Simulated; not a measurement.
# CH₃BOS₂: one molecule under many settings

How do the results and run time of CH₃BOS₂ respond when the settings are drawn wide?

Program: an electronic-structure code, Gaussian basis. Level of theory: the settings change from run to run. These are calculated values, not measurements.

### 1 The geometry

The geometry comes from an earlier relaxation with PBE0-D4 in a triple-zeta def2 set; it is a stationary point, not always the lowest conformer.

SMILES `B1OCSS1`, 8 atoms, charge 0, spin multiplicity 1.

Atoms are counted from 1 here; the program's logs count them from 0.

Bond lengths: B1–O2 1.354 Å, B1–S5 1.804 Å, B1–H6 1.189 Å, O2–C3 1.411 Å, C3–S4 1.812 Å, C3–H7 1.094 Å, C3–H8 1.091 Å, S4–S5 2.082 Å. Angles: O2–B1–S5 116.8°, O2–B1–H6 121.2°, S5–B1–H6 122.0°, B1–O2–C3 116.2°, O2–C3–S4 110.2°, O2–C3–H7 108.6°, O2–C3–H8 109.6°, S4–C3–H7 110.5°, S4–C3–H8 107.6°, H7–C3–H8 110.3°, C3–S4–S5 92.7°, B1–S5–S4 92.0°.

### 2 LC-wPBE/def2-TZVPD

The input, in.yaml:

```yaml
crystal:
  periodic: [false, false, false]
  atoms:
    - {symbol: B, position_ang: [-0.441106, 1.229603, -0.204456]}
    - {symbol: O, position_ang: [0.081774, 0.498132, 0.807459]}
    - {symbol: C, position_ang: [0.344471, -0.859357, 0.524734]}
    - {symbol: S, position_ang: [0.829127, -1.055930, -1.209978]}
    - {symbol: S, position_ang: [-0.438625, 0.470521, -1.841234]}
    - {symbol: H, position_ang: [-0.901787, 2.308646, -0.011497]}
    - {symbol: H, position_ang: [-0.556497, -1.441202, 0.738869]}
    - {symbol: H, position_ang: [1.174643, -1.207412, 1.140404]}
basis:
  gaussian: {orbitals: def2-TZVPD}
hamiltonian: {xc: {name: LC-wPBE}}
output: {forces: true}
```

Started as:

```bash
$ dft run in.yaml --threads 2 --pin off --events-out ev --progress --plain --max-ram 4352MiB
```

Output, cut to the lines that bear on the results:

```text
Functional definition: LC-wPBE
  name "LC-wPBE"
  cite "Vydrov & Scuseria, J. Chem. Phys. 125, 234109 (2006) doi:10.1063/1.2409292"
  cite "Heyd & Scuseria, J. Chem. Phys. 120, 7274 (2004) doi:10.1063/1.1668634"
  cite "Ernzerhof & Perdew, J. Chem. Phys. 109, 3313 (1998) doi:10.1063/1.476928"
  cite "Perdew, Burke & Ernzerhof, Phys. Rev. Lett. 77, 3865 (1996) doi:10.1103/PhysRevLett.77.3865"
  parent pbe
[...]
1262 factors; their error is unknown
521 factors; integrals over basis functions are off by at most 4.1e-5 eV
[...]
mean field -25474.94998971 eV, -936.1871445804 hartree, gradient 6.2e-5 eV, S^2 0.000000; 0 other end points of the search recorded, 0 dependent functions left out
[...]
reference -25474.94998972 eV, -936.1871445808 hartree; 27, 27 occupied and 206, 206 virtual orbitals, 1262 factors
Total energy: -25474.94998972 eV, -936.1871445808 hartree
Atom 0 at    -0.441106     1.229603    -0.204456 Å, force    -0.000907    -0.009898    -0.087932 eV/Å
Atom 1 at     0.081774     0.498132     0.807459 Å, force    -0.021193    -0.014980    -0.071760 eV/Å
Atom 2 at     0.344471    -0.859357     0.524734 Å, force     0.073398    -0.093725    -0.216246 eV/Å
Atom 3 at     0.829127    -1.055930    -1.209978 Å, force    -0.298345     0.322890     0.155320 eV/Å
Atom 4 at    -0.438625     0.470521    -1.841234 Å, force     0.214206    -0.232803     0.238409 eV/Å
Atom 5 at    -0.901787     2.308646    -0.011497 Å, force     0.023088    -0.025406     0.003567 eV/Å
Atom 6 at    -0.556497    -1.441202     0.738869 Å, force     0.059472     0.033644    -0.012024 eV/Å
Atom 7 at     1.174643    -1.207412     1.140404 Å, force    -0.049719     0.020278    -0.009335 eV/Å
Dipole moment:    -0.025156    -0.167052     0.235829 e Å
```

Wall time 4 s (2 threads of Intel Xeon 6975P-C, shared host); peak memory 0.51 GiB.

Largest force 0.466 eV/Å, dipole 1.39 D.

### 3 BLYP/6-31G

Options: unrestricted orbitals, coordinates scaled by 1.12, a point charge of -1.00 e beside it, D4 dispersion.

The input, in.yaml:

```yaml
crystal:
  periodic: [false, false, false]
  atoms:
    - {symbol: B, position_ang: [-0.494039, 1.377156, -0.228991]}
    - {symbol: O, position_ang: [0.091587, 0.557908, 0.904354]}
    - {symbol: C, position_ang: [0.385808, -0.962480, 0.587702]}
    - {symbol: S, position_ang: [0.928622, -1.182641, -1.355176]}
    - {symbol: S, position_ang: [-0.491260, 0.526983, -2.062182]}
    - {symbol: H, position_ang: [-1.010001, 2.585683, -0.012876]}
    - {symbol: H, position_ang: [-0.623276, -1.614147, 0.827534]}
    - {symbol: H, position_ang: [1.315600, -1.352302, 1.277252]}
basis:
  gaussian: {orbitals: 6-31G, point_charges: [{charge: -1.00, position_ang: [4.871, 0.341, -0.423]}]}
magnetization: {spin_polarized: true, initial_magnetization: 0}
hamiltonian: {xc: {name: BLYP}, dispersion: d4}
output: {forces: true}
```

Same command.

Output, cut to the lines that bear on the results:

```text
Functional definition: BLYP
  name "BLYP"
  cite "Becke, Phys. Rev. A 38, 3098 (1988) doi:10.1103/PhysRevA.38.3098"
  cite "Lee, Yang & Parr, Phys. Rev. B 37, 785 (1988) doi:10.1103/PhysRevB.37.785"
[...]
707 factors; integrals over basis functions are off by at most 2.9e-4 eV
[...]
mean field -25475.40310105 eV, -936.2037961152 hartree, gradient 3.3e-5 eV, S^2 0.000000; 0 other end points of the search recorded, 0 dependent functions left out
[...]
reference -25475.40341750 eV, -936.2038077445 hartree; 27, 27 occupied and 32, 32 virtual orbitals, 707 factors
Total energy: -25475.90489581 eV, -936.2222367326 hartree
Atom 0 at    -0.494039     1.377156    -0.228991 Å, force     0.605787    -0.731993     1.109648 eV/Å
Atom 1 at     0.091587     0.557908     0.904354 Å, force    -1.134028    -0.109269    -2.754985 eV/Å
Atom 2 at     0.385808    -0.962480     0.587702 Å, force    -0.035555    -0.744373     1.168707 eV/Å
Atom 3 at     0.928622    -1.182641    -1.355176 Å, force    -0.462270     0.246925     1.174261 eV/Å
Atom 4 at    -0.491260     0.526983    -2.062182 Å, force    -0.000372     0.671992     1.863310 eV/Å
Atom 5 at    -1.010001     2.585683    -0.012876 Å, force     0.932892    -2.155578    -0.328901 eV/Å
Atom 6 at    -0.623276    -1.614147     0.827534 Å, force     2.162465     1.642456    -0.586857 eV/Å
Atom 7 at     1.315600    -1.352302     1.277252 Å, force    -2.068234     1.227282    -1.706831 eV/Å
Dipole moment:     0.197567    -0.266559     0.337865 e Å
```

Wall time 1.1 s (2 threads of Intel Xeon 6975P-C, shared host).

Largest force 2.981 eV/Å, dipole 2.27 D, ⟨S²⟩ 0.000.

### 4 PBE0/6-31G

Set apart from the defaults: high accuracy.

The input, in.yaml:

```yaml
crystal:
  periodic: [false, false, false]
  atoms:
    - {symbol: B, position_ang: [-0.441106, 1.229603, -0.204456]}
    - {symbol: O, position_ang: [0.081774, 0.498132, 0.807459]}
    - {symbol: C, position_ang: [0.344471, -0.859357, 0.524734]}
    - {symbol: S, position_ang: [0.829127, -1.055930, -1.209978]}
    - {symbol: S, position_ang: [-0.438625, 0.470521, -1.841234]}
    - {symbol: H, position_ang: [-0.901787, 2.308646, -0.011497]}
    - {symbol: H, position_ang: [-0.556497, -1.441202, 0.738869]}
    - {symbol: H, position_ang: [1.174643, -1.207412, 1.140404]}
basis:
  gaussian: {orbitals: 6-31G}
hamiltonian: {xc: {name: PBE0}}
accuracy: high
output: {forces: true}
```

Launched as before.

Output, cut to the lines that bear on the results:

```text
Functional definition: PBE0
  name "PBE0"
  cite "Adamo & Barone, J. Chem. Phys. 110, 6158 (1999) doi:10.1063/1.478522"
  cite "Perdew, Burke & Ernzerhof, Phys. Rev. Lett. 77, 3865 (1996) doi:10.1103/PhysRevLett.77.3865"
  parent pbe
[...]
1464 factors; integrals over basis functions are off by at most 3.6e-9 eV
[...]
mean field -25465.35992170 eV, -935.8347160814 hartree, gradient 4.7e-8 eV, S^2 0.000000; 0 other end points of the search recorded, 0 dependent functions left out
[...]
reference -25465.35992359 eV, -935.8347161512 hartree; 27, 27 occupied and 32, 32 virtual orbitals, 1464 factors
Total energy: -25465.35992359 eV, -935.8347161512 hartree
Atom 0 at    -0.441106     1.229603    -0.204456 Å, force    -0.606851     1.567213     0.189325 eV/Å
Atom 1 at     0.081774     0.498132     0.807459 Å, force     0.039568     0.515930     0.647319 eV/Å
Atom 2 at     0.344471    -0.859357     0.524734 Å, force     0.133487    -1.310444     1.396684 eV/Å
Atom 3 at     0.829127    -1.055930    -1.209978 Å, force     2.204523    -2.445625    -0.627259 eV/Å
Atom 4 at    -0.438625     0.470521    -1.841234 Å, force    -1.746947     1.818207    -1.595875 eV/Å
Atom 5 at    -0.901787     2.308646    -0.011497 Å, force     0.066100    -0.197482    -0.056452 eV/Å
Atom 6 at    -0.556497    -1.441202     0.738869 Å, force    -0.011078     0.023630     0.034269 eV/Å
Atom 7 at     1.174643    -1.207412     1.140404 Å, force    -0.078802     0.028572     0.011989 eV/Å
Dipole moment:    -0.050283    -0.188320     0.311813 e Å
```

Wall time 2.6 s (2 threads of Intel Xeon 6975P-C, shared host).

Largest force 3.352 eV/Å, dipole 1.77 D.

### 5 B3LYP/def2-TZVP

Options: a point charge of 2.00 e beside it, high accuracy.

in.yaml, as its differences from that of step 4:

```diff
@@ -12,4 +12,4 @@
 basis:
-  gaussian: {orbitals: 6-31G}
-hamiltonian: {xc: {name: PBE0}}
+  gaussian: {orbitals: def2-TZVP, point_charges: [{charge: 2.00, position_ang: [4.035, 0.646, 0.906]}]}
+hamiltonian: {xc: {name: B3LYP}}
 accuracy: high
```

Launched as before.

Output, cut to the lines that bear on the results:

```text
Functional definition: B3LYP
  name "B3LYP"
  cite "Stephens, Devlin, Chabalowski & Frisch, J. Phys. Chem. 98, 11623 (1994) doi:10.1021/j100096a001"
  cite "Becke, Phys. Rev. A 38, 3098 (1988) doi:10.1103/PhysRevA.38.3098"
  cite "Lee, Yang & Parr, Phys. Rev. B 37, 785 (1988) doi:10.1103/PhysRevB.37.785"
  cite "Vosko, Wilk & Nusair, Can. J. Phys. 58, 1200 (1980) doi:10.1139/p80-159"
[...]
3315 factors; integrals over basis functions are off by at most 4.1e-9 eV
[...]
mean field -25485.39067378 eV, -936.5708326433 hartree, gradient 8.4e-8 eV, S^2 0.000000; 0 other end points of the search recorded, 0 dependent functions left out
[...]
reference -25485.39071362 eV, -936.5708341071 hartree; 27, 27 occupied and 158, 158 virtual orbitals, 3315 factors
Total energy: -25485.39071362 eV, -936.5708341071 hartree
Atom 0 at    -0.441106     1.229603    -0.204456 Å, force    -0.677033     0.568285    -0.427458 eV/Å
Atom 1 at     0.081774     0.498132     0.807459 Å, force     0.853437     0.220606     0.602655 eV/Å
Atom 2 at     0.344471    -0.859357     0.524734 Å, force    -0.383292    -0.492267     0.093979 eV/Å
Atom 3 at     0.829127    -1.055930    -1.209978 Å, force     0.790760    -0.205207     0.001957 eV/Å
Atom 4 at    -0.438625     0.470521    -1.841234 Å, force    -0.185794     0.395021    -0.286571 eV/Å
Atom 5 at    -0.901787     2.308646    -0.011497 Å, force     0.101085    -0.139941    -0.012444 eV/Å
Atom 6 at    -0.556497    -1.441202     0.738869 Å, force     0.138683    -0.034803     0.080670 eV/Å
Atom 7 at     1.174643    -1.207412     1.140404 Å, force    -0.078392    -0.218188     0.221690 eV/Å
Dipole moment:    -0.681053    -0.185786    -0.128854 e Å
```

Wall time 13 s (2 threads of Intel Xeon 6975P-C, shared host); peak memory 1 GiB.

Largest force 1.068 eV/Å, dipole 3.45 D.

### 6 PBEsol/6-31G*

Options: density fitting with def2-universal-jkfit, finite nuclei, D4 dispersion, the search for lower states set to light.

in.yaml, as its differences from that of step 5:

```diff
@@ -12,5 +12,5 @@
 basis:
-  gaussian: {orbitals: def2-TZVP, point_charges: [{charge: 2.00, position_ang: [4.035, 0.646, 0.906]}]}
-hamiltonian: {xc: {name: B3LYP}}
-accuracy: high
+  gaussian: {orbitals: "6-31G*", fitting: {mean_field: def2-universal-jkfit}, nuclear_model: gaussian}
+hamiltonian: {xc: {name: PBEsol}, dispersion: d4}
+scf: {lower_state_search: light}
 output: {forces: true}
```

The command is unchanged.

Output, cut to the lines that bear on the results:

```text
Functional definition: PBEsol
  name "PBEsol"
  cite "Perdew et al., Phys. Rev. Lett. 100, 136406 (2008) doi:10.1103/PhysRevLett.100.136406"
  cite "Perdew, Burke & Ernzerhof, Phys. Rev. Lett. 77, 3865 (1996) doi:10.1103/PhysRevLett.77.3865"
  parent pbesol
[...]
537 factors; integrals over basis functions are off by at most 6.8e-2 eV
[...]
mean field -25417.45265295 eV, -934.0741564278 hartree, gradient 3.8e-5 eV, S^2 0.000000; 0 other end points of the search recorded, 0 dependent functions left out
[...]
reference -25417.45268018 eV, -934.0741574284 hartree; 27, 27 occupied and 62, 62 virtual orbitals, 537 factors
Total energy: -25417.52596529 eV, -934.0768506066 hartree
Atom 0 at    -0.441106     1.229603    -0.204456 Å, force    -0.039211     0.063967    -0.178630 eV/Å
Atom 1 at     0.081774     0.498132     0.807459 Å, force     0.064444     0.134873     0.424873 eV/Å
Atom 2 at     0.344471    -0.859357     0.524734 Å, force     0.019915     0.101139    -0.116964 eV/Å
Atom 3 at     0.829127    -1.055930    -1.209978 Å, force     0.490915    -0.483053    -0.277038 eV/Å
Atom 4 at    -0.438625     0.470521    -1.841234 Å, force    -0.335885     0.295690    -0.346540 eV/Å
Atom 5 at    -0.901787     2.308646    -0.011497 Å, force    -0.127682     0.272901     0.069877 eV/Å
Atom 6 at    -0.556497    -1.441202     0.738869 Å, force    -0.421721    -0.227142     0.143258 eV/Å
Atom 7 at     1.174643    -1.207412     1.140404 Å, force     0.349226    -0.158374     0.281164 eV/Å
Dipole moment:    -0.022554    -0.173838     0.301266 e Å
```

Run time: 0.65 s. Hardware: 2 threads of Intel Xeon 6975P-C, shared host.

Largest force 0.742 eV/Å, dipole 1.67 D.

(Part 1 of 2 ends here.)
